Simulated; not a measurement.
# Rb2Si2S: a trial structure relaxed, part 2 of 3

The task: take a trial cell of Rb2Si2S to zero force and stress.

DFT PBE, scalar-relativistic, plane waves, PAW. Earlier steps stand in the parts before.

### 3 Rough relaxation on the coarse mesh

Contents of input.yaml:

```yaml
crystal:
  lattice:
    - [4.97153755, 0.0, 0.0]
    - [-2.48576878, 4.30547782, 0.0]
    - [0.0, 0.0, 8.11715072]
  atoms:
    - { symbol: Rb, position: [0.66666667, 0.33333333, 0.2489787] }
    - { symbol: Rb, position: [0.33333333, 0.66666667, 0.7510213] }
    - { symbol: Si, position: [0.66666667, 0.33333333, 0.63047278] }
    - { symbol: Si, position: [0.33333333, 0.66666667, 0.36952722] }
    - { symbol: S, position: [0.0, 0.0, 0.0] }
basis:
  ecutwfc: 420
kpoints:
  mp_grid: { grid: [6, 6, 2] }
hamiltonian:
  xc: pbe
scf:
  occupations: { method: gaussian, width: 0.1 }
  lower_state_search: "off"
output:
  forces: true
  stress: true
  eigenvalues: true
relax:
  adjacent_minimum: "off"
  f_tol: 0.04
  max_steps: 70
  cell: { stress_tol: 0.4 }
```

The run is started by

```sh
dft run input.yaml --threads 1 --pin off --max-ram 2048MiB --backend cpu --events-out ev --progress --plain --runs-dir out
```

The program printed:

```text
Warning: RAYON_NUM_THREADS=1 ignored (pool sized by the plan → 1); use --threads N
Engine: dft, x86_64-unknown-linux-gnu
Pseudopotentials: kind: paw
Pseudopotential: Rb, paw, valence charge 9, recommended cutoff 420 eV (normal), Rb.paw
Pseudopotential: Si, paw, valence charge 4, recommended cutoff 420 eV (normal), Si.paw
Pseudopotential: S, paw, valence charge 6, recommended cutoff 420 eV (normal), S.paw
Functional definition: PBE
  parameter kappa = 0.804
  parameter beta = 0.06672455060314922
  exchange = pbe_x(kappa = kappa, mu = beta*pi^2/3)
  correlation = pbe_c(beta = beta)
Crystal: 5 atoms, lattice volume = 173.746 Å³
Basis set: ecut = 420 eV, 3405 PW (Γ), exchange–correlation on 72×72×120 points (8 copies of the dense FFT grid, shifted against one another)
Bands: 21, of which v1, the nominal top of the filled ones, is band 16 counted from 1 (15 counted from 0)
Symmetry: 12 space group operations
Space group: P-3m1 (ITA 164), of the structure as read, at distance tolerance 5.6e-5 Å
k-points: 14 of 72
Non-local potential: Rb, projectors of the file, l = 0: 3, l = 1: 2, l = 2: 2
Non-local potential: Si, projectors of the file, l = 0: 2, l = 1: 2, l = 2: 2
Non-local potential: S, projectors of the file, l = 0: 2, l = 1: 2, l = 2: 2
PAW form: soft (Blöchl's): semilocal exchange-correlation on the pseudo side does not see the compensation charge
PAW one-centre angular grid: Rb, 110 points (default); XC on 64 Gauss nodes
PAW one-centre angular grid: Si, 110 points (default); XC on 64 Gauss nodes
PAW one-centre angular grid: S, 110 points (default); XC on 64 Gauss nodes
Initial density: superposition of atomic densities (neutral atoms: chi_scale 0, normalization atom), corrected by the library's trained network
Initial wavefunctions: pseudopotential atomic-orbital guess
Functional: x = pbe(κ = 0.804, μ = 0.2195149727645171), c = pbe(β = 0.06672455060314922)
SCF iter   1: F=—  HF=-8703.220792 eV  |F-HF|=—  |Δ(HF+E_count)|=         —  Δρ=6.21e-3  dr2=3.61e-1  ethr=1.77e-3  ⟨swp⟩=9.9  Hψ=1730  notcnv=0
preconditioner: auto → Kerker (q_TF=auto, 2.058 Å⁻¹)  [metal: Δε(μ)=0.052 eV  Ē_g=8.143 eV  σ=0.100 eV  W_gap=0.29  n_scr=22 (ndim 8)  ℏωp=14.9 eV  f_vac=0.005  D(μ)=7.86/eV (n_scr^D=66)]
SCF iter   2: F=—  HF=-8703.205728 eV  |F-HF|=—  |Δ(HF+E_count)|=   1.51e-2  Δρ=3.01e-3  dr2=8.68e-2  ethr=1.13e-3  ⟨swp⟩=1.1  Hψ=407  notcnv=0
SCF iter   3: F=—  HF=-8703.201221 eV  |F-HF|=—  |Δ(HF+E_count)|=   4.51e-3  Δρ=4.40e-4  dr2=1.14e-3  ethr=2.71e-4  ⟨swp⟩=1.0  Hψ=294  notcnv=0
SCF iter   4: F=—  HF=-8703.201464 eV  |F-HF|=—  |Δ(HF+E_count)|=   2.43e-4  Δρ=1.53e-4  dr2=1.09e-4  ethr=3.56e-6  ⟨swp⟩=1.7  Hψ=358  notcnv=0
SCF iter   5: F=—  HF=-8703.201515 eV  |F-HF|=—  |Δ(HF+E_count)|=   5.15e-5  Δρ=5.36e-5  dr2=1.71e-5  ethr=3.41e-7  ⟨swp⟩=2.3  Hψ=372  notcnv=0
SCF iter   6: F=—  HF=-8703.201469 eV  |F-HF|=—  |Δ(HF+E_count)|=   4.63e-5  Δρ=2.11e-5  dr2=5.13e-6  ethr=5.35e-8  ⟨swp⟩=2.0  Hψ=375  notcnv=0
SCF iter   7: F=—  HF=-8703.201469 eV  |F-HF|=—  |Δ(HF+E_count)|=   4.64e-7  Δρ=6.31e-6  dr2=3.45e-7  ethr=1.60e-8  ⟨swp⟩=2.2  Hψ=385  notcnv=0
SCF iter   8: F=-8703.201469 eV  HF=-8703.201469 eV  |F-HF|=1.31e-9  |Δ(HF+E_count)|=   3.61e-8  Δρ=1.84e-6  dr2=1.44e-8  ethr=3.13e-10  ⟨swp⟩=5.9  Hψ=1247  notcnv=0
SCF 1 converged in 8 iterations: F = -8703.201469 eV  dr2 = 1.44e-8
relax step   1: F+E_penalty+E_count = -8703.20146945 eV  Δ(F+E_penalty+E_count) = +0.000e0 eV  max|allowed force component| = 2.154e0 eV/Å  Δτ_max = 0.0000 Å  P = +1.248 GPa  Ω = 173.746 Å³  (8 SCF iters, dr2 threshold 1.00e-7 eV, accepted)
Crystal: 5 atoms, lattice volume = 175.104 Å³
Basis set: ecut = 420 eV, 3429 PW (Γ), exchange–correlation on 72×72×120 points (8 copies of the dense FFT grid, shifted against one another)
Initial density: handed on by an earlier stage of this run
Initial wavefunctions: those handed on with the density
SCF iter   1: F=—  HF=-8704.603741 eV  |F-HF|=—  |Δ(HF+E_count)|=         —  Δρ=1.35e-2  dr2=1.92e0  ethr=3.10e-3  ⟨swp⟩=7.4  Hψ=1471  notcnv=0
preconditioner: auto → Kerker (q_TF=auto, 2.055 Å⁻¹)  [metal: Δε(μ)=0.028 eV  Ē_g=8.451 eV  σ=0.100 eV  W_gap=0.16  n_scr=22 (ndim 8)  ℏωp=14.8 eV  f_vac=0.002  D(μ)=10.26/eV (n_scr^D=98)]
SCF iter   2: F=—  HF=-8704.449223 eV  |F-HF|=—  |Δ(HF+E_count)|=   1.55e-1  Δρ=6.06e-3  dr2=5.26e-1  ethr=3.10e-3  ⟨swp⟩=1.0  Hψ=406  notcnv=0
SCF iter   3: F=—  HF=-8704.395883 eV  |F-HF|=—  |Δ(HF+E_count)|=   5.33e-2  Δρ=2.20e-3  dr2=2.39e-2  ethr=1.64e-3  ⟨swp⟩=2.4  Hψ=320  notcnv=0
SCF iter   4: F=—  HF=-8704.393959 eV  |F-HF|=—  |Δ(HF+E_count)|=   1.92e-3  Δρ=1.17e-3  dr2=2.32e-2  ethr=7.47e-5  ⟨swp⟩=1.6  Hψ=441  notcnv=0
SCF iter   5: F=—  HF=-8704.392299 eV  |F-HF|=—  |Δ(HF+E_count)|=   1.66e-3  Δρ=4.32e-4  dr2=4.19e-3  ethr=7.26e-5  ⟨swp⟩=1.0  Hψ=294  notcnv=0
SCF iter   6: F=—  HF=-8704.391862 eV  |F-HF|=—  |Δ(HF+E_count)|=   4.37e-4  Δρ=1.46e-4  dr2=3.90e-4  ethr=1.31e-5  ⟨swp⟩=1.9  Hψ=387  notcnv=0
SCF iter   7: F=—  HF=-8704.391831 eV  |F-HF|=—  |Δ(HF+E_count)|=   3.15e-5  Δρ=4.03e-5  dr2=8.55e-6  ethr=1.22e-6  ⟨swp⟩=2.4  Hψ=451  notcnv=0
SCF iter   8: F=—  HF=-8704.391837 eV  |F-HF|=—  |Δ(HF+E_count)|=   6.29e-6  Δρ=1.01e-5  dr2=5.08e-7  ethr=2.67e-8  ⟨swp⟩=2.1  Hψ=413  notcnv=0
SCF iter   9: F=-8704.391838 eV  HF=-8704.391838 eV  |F-HF|=8.20e-8  |Δ(HF+E_count)|=   4.95e-7  Δρ=4.17e-6  dr2=1.60e-7  ethr=1.56e-9  ⟨swp⟩=6.5  Hψ=1440  notcnv=0
SCF 2 converged in 9 iterations: F = -8704.391838 eV  dr2 = 1.60e-7
relax step   2: F+E_penalty+E_count = -8704.39183751 eV  Δ(F+E_penalty+E_count) = -1.190e0 eV  max|allowed force component| = 1.667e0 eV/Å  Δτ_max = 0.1954 Å  P = -0.099 GPa  Ω = 175.104 Å³  energy of the carried Pulay correction = -3.409e-5 eV  (9 SCF iters, dr2 threshold 5.00e-7 eV, accepted)
Crystal: 5 atoms, lattice volume = 174.051 Å³
SCF iter   1: F=—  HF=-8705.778419 eV  |F-HF|=—  |Δ(HF+E_count)|=         —  Δρ=1.45e-2  dr2=1.98e0  ethr=3.10e-3  ⟨swp⟩=7.3  Hψ=1451  notcnv=0
preconditioner: auto → Kerker (q_TF=auto, 2.057 Å⁻¹)  [metal: Δε(μ)=0.012 eV  Ē_g=8.626 eV  σ=0.100 eV  W_gap=0.07  n_scr=22 (ndim 8)  ℏωp=14.9 eV  f_vac=0.004  D(μ)=6.19/eV (n_scr^D=42)]
SCF iter   2: F=—  HF=-8705.572678 eV  |F-HF|=—  |Δ(HF+E_count)|=   2.06e-1  Δρ=5.72e-3  dr2=1.17e-1  ethr=3.10e-3  ⟨swp⟩=1.9  Hψ=425  notcnv=0
SCF iter   3: F=—  HF=-8705.552861 eV  |F-HF|=—  |Δ(HF+E_count)|=   1.98e-2  Δρ=2.49e-3  dr2=8.46e-2  ethr=3.66e-4  ⟨swp⟩=2.0  Hψ=421  notcnv=0  defer=1
SCF iter   4: F=—  HF=-8705.541601 eV  |F-HF|=—  |Δ(HF+E_count)|=   1.13e-2  Δρ=2.52e-3  dr2=2.66e-2  ethr=2.64e-4  ⟨swp⟩=1.0  Hψ=293  notcnv=0  defer=1
SCF iter   5: F=—  HF=-8705.537295 eV  |F-HF|=—  |Δ(HF+E_count)|=   4.31e-3  Δρ=8.38e-4  dr2=4.44e-3  ethr=8.32e-5  ⟨swp⟩=1.0  Hψ=293  notcnv=0  defer=1
SCF iter   6: F=—  HF=-8705.536200 eV  |F-HF|=—  |Δ(HF+E_count)|=   1.09e-3  Δρ=3.05e-4  dr2=1.74e-3  ethr=1.39e-5  ⟨swp⟩=2.7  Hψ=477  notcnv=0  defer=1
SCF iter   7: F=—  HF=-8705.536090 eV  |F-HF|=—  |Δ(HF+E_count)|=   1.11e-4  Δρ=6.65e-5  dr2=1.42e-5  ethr=5.43e-6  ⟨swp⟩=2.4  Hψ=486  notcnv=0  defer=1
SCF iter   8: F=—  HF=-8705.536057 eV  |F-HF|=—  |Δ(HF+E_count)|=   3.31e-5  Δρ=5.89e-5  dr2=3.52e-5  ethr=4.45e-8  ⟨swp⟩=2.5  Hψ=497  notcnv=0  defer=1
SCF iter   9: F=-8705.536057 eV  HF=-8705.536057 eV  |F-HF|=4.02e-8  |Δ(HF+E_count)|=   6.02e-8  Δρ=7.78e-6  dr2=2.99e-7  ethr=1.56e-9  ⟨swp⟩=6.6  Hψ=1607  notcnv=0
SCF 3 converged in 9 iterations: F = -8705.536057 eV  dr2 = 2.99e-7
relax step   3: F+E_penalty+E_count = -8705.53605688 eV  Δ(F+E_penalty+E_count) = -1.144e0 eV  max|allowed force component| = 1.517e0 eV/Å  Δτ_max = 0.1950 Å  P = -0.810 GPa  Ω = 174.051 Å³  energy of the carried Pulay correction = -7.680e-6 eV  (9 SCF iters, dr2 threshold 5.00e-7 eV, accepted)
[... from here on, the SCF cycles and remarks between the steps are left out ...]
relax step   4: F+E_penalty+E_count = -8706.40969061 eV  Δ(F+E_penalty+E_count) = -8.736e-1 eV  max|allowed force component| = 9.027e-1 eV/Å  Δτ_max = 0.1921 Å  P = -0.768 GPa  Ω = 171.699 Å³  energy of the carried Pulay correction = +5.192e-5 eV  (11 SCF iters, dr2 threshold 5.00e-7 eV, accepted)
relax step   5: F+E_penalty+E_count = -8707.19050678 eV  Δ(F+E_penalty+E_count) = -7.808e-1 eV  max|allowed force component| = 3.247e-1 eV/Å  Δτ_max = 0.1955 Å  P = -0.001 GPa  Ω = 167.818 Å³  energy of the carried Pulay correction = +1.520e-4 eV  (11 SCF iters, dr2 threshold 5.00e-7 eV, accepted)
relax step   6: F+E_penalty+E_count = -8707.63245695 eV  Δ(F+E_penalty+E_count) = -4.420e-1 eV  max|allowed force component| = 3.302e-1 eV/Å  Δτ_max = 0.1027 Å  P = +0.682 GPa  Ω = 166.192 Å³  energy of the carried Pulay correction = +1.947e-4 eV  (10 SCF iters, dr2 threshold 5.00e-7 eV, accepted)
relax step   7: F+E_penalty+E_count = -8707.98931201 eV  Δ(F+E_penalty+E_count) = -3.569e-1 eV  max|allowed force component| = 4.655e-1 eV/Å  Δτ_max = 0.0684 Å  P = +0.734 GPa  Ω = 166.852 Å³  energy of the carried Pulay correction = +1.773e-4 eV  (8 SCF iters, dr2 threshold 5.00e-7 eV, accepted)
relax step   8: F+E_penalty+E_count = -8708.35544840 eV  Δ(F+E_penalty+E_count) = -3.661e-1 eV  max|allowed force component| = 2.999e-1 eV/Å  Δτ_max = 0.0736 Å  P = +0.329 GPa  Ω = 167.095 Å³  energy of the carried Pulay correction = +1.709e-4 eV  (10 SCF iters, dr2 threshold 5.00e-7 eV, accepted)
relax step   9: F+E_penalty+E_count = -8708.74466614 eV  Δ(F+E_penalty+E_count) = -3.892e-1 eV  max|allowed force component| = 2.257e-1 eV/Å  Δτ_max = 0.0708 Å  P = +0.316 GPa  Ω = 162.364 Å³  energy of the carried Pulay correction = +2.966e-4 eV  (10 SCF iters, dr2 threshold 5.00e-7 eV, accepted)
relax step  10: F+E_penalty+E_count = -8709.04523034 eV  Δ(F+E_penalty+E_count) = -3.006e-1 eV  max|allowed force component| = 1.581e-1 eV/Å  Δτ_max = 0.0819 Å  P = +1.090 GPa  Ω = 155.170 Å³  energy of the carried Pulay correction = +4.947e-4 eV  (12 SCF iters, dr2 threshold 5.00e-7 eV, accepted)
relax step  11: F+E_penalty+E_count = -8709.15443146 eV  Δ(F+E_penalty+E_count) = -1.092e-1 eV  max|allowed force component| = 9.937e-2 eV/Å  Δτ_max = 0.0395 Å  P = +0.186 GPa  Ω = 156.651 Å³  energy of the carried Pulay correction = +4.532e-4 eV  (8 SCF iters, dr2 threshold 5.00e-7 eV, accepted)
relax step  12: F+E_penalty+E_count = -8709.17130147 eV  Δ(F+E_penalty+E_count) = -1.687e-2 eV  max|allowed force component| = 2.512e-1 eV/Å  Δτ_max = 0.0443 Å  P = +0.347 GPa  Ω = 156.036 Å³  energy of the carried Pulay correction = +4.704e-4 eV  (7 SCF iters, dr2 threshold 5.00e-7 eV, accepted)
relax step  13: F+E_penalty+E_count = -8709.18571867 eV  Δ(F+E_penalty+E_count) = -1.442e-2 eV  max|allowed force component| = 4.634e-2 eV/Å  Δτ_max = 0.0437 Å  P = +0.126 GPa  Ω = 158.927 Å³  energy of the carried Pulay correction = +3.902e-4 eV  (8 SCF iters, dr2 threshold 5.00e-7 eV, accepted)
relax step  14: F+E_penalty+E_count = -8709.18705152 eV  Δ(F+E_penalty+E_count) = -1.333e-3 eV  max|allowed force component| = 1.133e-2 eV/Å  Δτ_max = 0.0143 Å  P = -0.022 GPa  Ω = 158.929 Å³  energy of the carried Pulay correction = +3.901e-4 eV  (7 SCF iters, dr2 threshold 1.34e-7 eV, accepted)
relax step  15: F+E_penalty+E_count = -8709.23212223 eV  Δ(F+E_penalty+E_count) = -4.507e-2 eV  max|allowed force component| = 5.087e-3 eV/Å  Δτ_max = 0.0000 Å  P = +0.183 GPa  Ω = 158.929 Å³  stress off target by 6.07e-1 GPa  SCF on the basis re-selected at this cell (its energy is not comparable with the rows above)  (7 SCF iters)
relax step  16: F+E_penalty+E_count = -8709.23599541 eV  Δ(F+E_penalty+E_count) = -3.873e-3 eV  max|allowed force component| = 6.527e-3 eV/Å  Δτ_max = 0.0093 Å  P = +0.092 GPa  Ω = 160.120 Å³  energy of the carried Pulay correction = -4.131e-5 eV  (5 SCF iters, dr2 threshold 5.00e-7 eV, accepted)
Basis set: ecut = 420 eV, 3109 PW (Γ), exchange–correlation on 60×60×160 points (8 copies of the dense FFT grid, shifted against one another)
iter 1 solved again at ethr=5.65e-7 eV; its pass at ethr=3.10e-3 eV (dr2=1.81e-4 eV) is discarded
SCF iter   1: F=—  HF=-8709.236012 eV  |F-HF|=—  |Δ(HF+E_count)|=         —  Δρ=8.00e-6  dr2=9.15e-8  ethr=5.65e-7  ⟨swp⟩=3.0  Hψ=2432  notcnv=0
eigensolver tolerance schedule: the retry pair's looser diagonalisation over-reported the residual by 1974.13 of it (diagonalisation noise at 0.56 of the residual, at the tolerance the schedule requests for it); recorded, not acted on — ethr = c·dr2/N_el stays at c = 1.0e-1
preconditioner: auto → LDOS  [insulator: Δε(μ)=0.115 eV  Ē_g=9.605 eV  σ=0.100 eV  W_gap=0.57  n_scr=24 (ndim 8)  ℏωp=15.5 eV  f_vac=0.024  D(μ)=5.39/eV (n_scr^D=50)  ε∞_Penn≈3.6  β→1.0]
SCF iter   2: F=—  HF=-8709.236043 eV  |F-HF|=—  |Δ(HF+E_count)|=   3.10e-5  Δρ=3.42e-6  dr2=3.47e-8  ethr=2.86e-10  ⟨swp⟩=3.4  Hψ=680  notcnv=0
SCF iter   3: F=—  HF=-8709.236043 eV  |F-HF|=—  |Δ(HF+E_count)|=  5.57e-10  Δρ=1.45e-6  dr2=6.19e-9  ethr=1.08e-10  ⟨swp⟩=2.0  Hψ=485  notcnv=0
SCF iter   4: F=-8709.236043 eV  HF=-8709.236043 eV  |F-HF|=2.22e-10  |Δ(HF+E_count)|=  4.27e-10  Δρ=8.95e-7  dr2=1.79e-9  ethr=1.00e-11  ⟨swp⟩=7.1  Hψ=1425  notcnv=0
SCF 17 converged in 4 iterations: F = -8709.236043 eV  dr2 = 1.79e-9
relax step  17: F+E_penalty+E_count = -8709.23604263 eV  Δ(F+E_penalty+E_count) = -4.723e-5 eV  max|allowed force component| = 6.549e-3 eV/Å  Δτ_max = 0.0000 Å  P = +0.092 GPa  Ω = 160.120 Å³  stress off target by 2.51e-1 GPa  SCF on the basis re-selected at this cell (its energy is not comparable with the rows above)  (4 SCF iters)
basis re-selected at this cell: Δ(F+E_penalty+E_count) = -4.723e-5 eV, ΔP = +0.001 GPa vs the last step (what re-selecting the basis moved, of the pressure what is left beyond the Pulay correction that the steps carried, after the strain that the cell walked since its last selection, with what the two solves' SCF thresholds leave and, on support functions, any second-order correction that the steps lacked; it is no measure of the basis error at this ecutwfc). The dense FFT grid was sized anew with the basis: this SCF ran on 30×30×80 points, the steps before it on 30×30×75, so part of this shift can come from that change (see relax.cell in the input reference). This SCF's stress stands 2.51e-1 GPa from its target on what of the cell is left free (relax.cell.stress_tol is 4.00e-1 GPa) and its largest allowed force component is 6.55e-3 eV/Å (relax.f_tol is 4.00e-2 eV/Å): within both
SCF converged after 4 iterations
Free energy (F): -8709.236043 eV
Harris-Foulkes:  -8709.236043 eV  (|F-HF|=2.22e-10)
Internal energy: -8709.209079 eV  (E = F + TS)
E sigma→0 (E₀):  -8709.222561 eV
Entropy (-TS):   -0.026964 eV (-5.393 meV/atom)
Fermi energy:    4.338089 eV
--- Per-component energies (eV) ---
  E_band       = -162.415378
  E_kinetic    = 570.749157
  E_local      = -1496.442514  (includes V_loc(G=0)·N_el)
  E_nonlocal   = 426.075880
  E_hartree    = 436.987812
  E_xc         = -467.805010
  E_vxc        = -453.541733  (∫ρ·V_xc dr)
  E_paw        = -6861.265932  (= ΣΔE_a)
  E_vpaw       = -83.231515  (= ΣTr[D̂ρ^β])
  E_aug_tail   = 0.000013  (compensation charges beyond the density's cutoff)
  E_ewald      = -1317.508485
  E_smearing   = -0.026964  (= −TS)
  E_closure    = -0.000000  (closes the sum)
  Σ components = -8709.236043   (vs F -8709.236043, Δ=0.00e0)
--- Forces (eV/Å), atoms counted from 1 ---
  atom   1  Rb     0.00000000    -0.00000000    -0.00070411
  atom   2  Rb    -0.00000000     0.00000000     0.00070411
  atom   3  Si     0.00000000     0.00000000    -0.00654876
  atom   4  Si    -0.00000000     0.00000000     0.00654876
  atom   5  S     -0.00000000    -0.00000000     0.00000000
  max |Σ_I F_I| component: 1.85e-17 eV/Å
--- Stress (GPa, compression-positive) ---
        0.013167       0.000000       0.000000
        0.000000       0.013167      -0.000000
        0.000000      -0.000000       0.250526
  P = ⅓ Tr σ = 0.0923 GPa (0.923 kbar)
--- Band table (eV; the first three rows and the last of 14) ---
  k-point 0: bands = ["-22.2467", "-22.2395", "-7.2961", "-6.5405", "-6.3438", "-6.1649", "-6.1649", "-6.1631", "-6.1631", "-5.1186", "0.6501", "2.7185", "2.7185", "3.0461", "4.5043", "4.5043", "4.6958", "5.3057", "6.7335", "6.7335", "8.1327"]
  k-point 1: bands = ["-22.2467", "-22.2395", "-7.2559", "-6.7458", "-6.1649", "-6.1649", "-6.1631", "-6.1631", "-6.1275", "-5.1752", "0.6937", "2.7182", "2.7182", "2.8905", "4.5055", "4.5055", "4.6938", "5.8992", "6.7324", "6.7324", "6.8130"]
  k-point 2: bands = ["-22.2334", "-22.2272", "-7.2105", "-6.4464", "-6.3284", "-6.3160", "-6.2053", "-6.1915", "-6.1384", "-5.1061", "0.4565", "1.3191", "2.2976", "3.2249", "3.9534", "4.4232", "5.5545", "5.6170", "7.2429", "7.6977", "8.1187"]
  k-point 13: bands = ["-22.1852", "-22.1852", "-7.0887", "-6.5975", "-6.5783", "-6.5783", "-6.2608", "-6.2608", "-5.2653", "-3.6332", "-3.6332", "-0.1101", "3.3653", "3.3653", "3.5282", "3.5282", "3.6119", "6.9004", "8.6758", "8.8935", "8.8935"]
--- Relaxed structure (15 steps of the walk, 15 accepted, 2 SCFs on fresh bases) ---
  F+E_penalty+E_count = -8709.23604263 eV   max|allowed force component| = 6.549e-3 eV/Å   (the final SCF, on the basis selected at the relaxed cell)
  cell:  # Å, volume = 160.1203 Å³
    - [4.042767513177921, 2.3474557330580093e-9, 3.2956096313242224e-17]
    - [-2.021383758621917, 3.501139366832792, 2.2096530134137058e-26]
    - [5.38082229000911e-17, 3.1066192059300477e-17, 11.312492524560247]
  atoms:
    - { symbol: Rb, position: [0.6666666666666666, 0.33333333333333337, 0.18225703302193064] }
    - { symbol: Rb, position: [0.33333333333333337, 0.6666666666666667, 0.8177429669780695] }
    - { symbol: Si, position: [0.6666666666666666, 0.33333333333333337, 0.5229984668268647] }
    - { symbol: Si, position: [0.33333333333333337, 0.6666666666666667, 0.47700153317313576] }
    - { symbol: S, position: [-2.881157957290355e-34, -2.59539277675191e-34, 5.129061275265243e-19] }
```

It took 86 s on 1 thread of Intel Xeon Platinum 8259CL at 2.50GHz (Skylake/Cascade Lake), shared host; peak memory 0.49 GiB.

The steps of the relaxation:

```csv
step,E - E(step 1) (eV/cell),largest force component (eV/Å),pressure (GPa),volume (Å³)
1,0.0000,2.1537,1.25,173.75
2,-1.1904,1.6670,-0.10,175.10
3,-2.3346,1.5166,-0.81,174.05
4,-3.2082,0.9027,-0.77,171.70
5,-3.9890,0.3247,0.00,167.82
6,-4.4310,0.3302,0.68,166.19
7,-4.7878,0.4655,0.73,166.85
8,-5.1540,0.2999,0.33,167.10
9,-5.5432,0.2257,0.32,162.36
10,-5.8438,0.1581,1.09,155.17
11,-5.9530,0.0994,0.19,156.65
12,-5.9698,0.2512,0.35,156.04
13,-5.9842,0.0463,0.13,158.93
14,-5.9856,0.0113,-0.02,158.93
15,-6.0307,0.0051,0.18,158.93
16,-6.0345,0.0065,0.09,160.12
17,-6.0346,0.0065,0.09,160.12
```

Step 1 is the start. Steps 15, 17 each repeat the geometry before them on a plane-wave basis chosen anew, so the energy can jump there without any move.

|  | before | after | change |
| --- | --- | --- | --- |
| a (Å) | 4.972 | 4.043 | -18.7 % |
| b (Å) | 4.972 | 4.043 | -18.7 % |
| c (Å) | 8.117 | 11.312 | +39.4 % |
| volume (Å³/atom) | 34.75 | 32.02 | -7.8 % |
| shortest distance (Å) | 3.033 | 2.391 | -21.1 % |
| space group (0.01 Å) | P-3m1 | P-3m1 | same |

The run keeps the 12 symmetry operations of the start, so it could not have lowered the symmetry.

(Continued in part 3 of 3.)
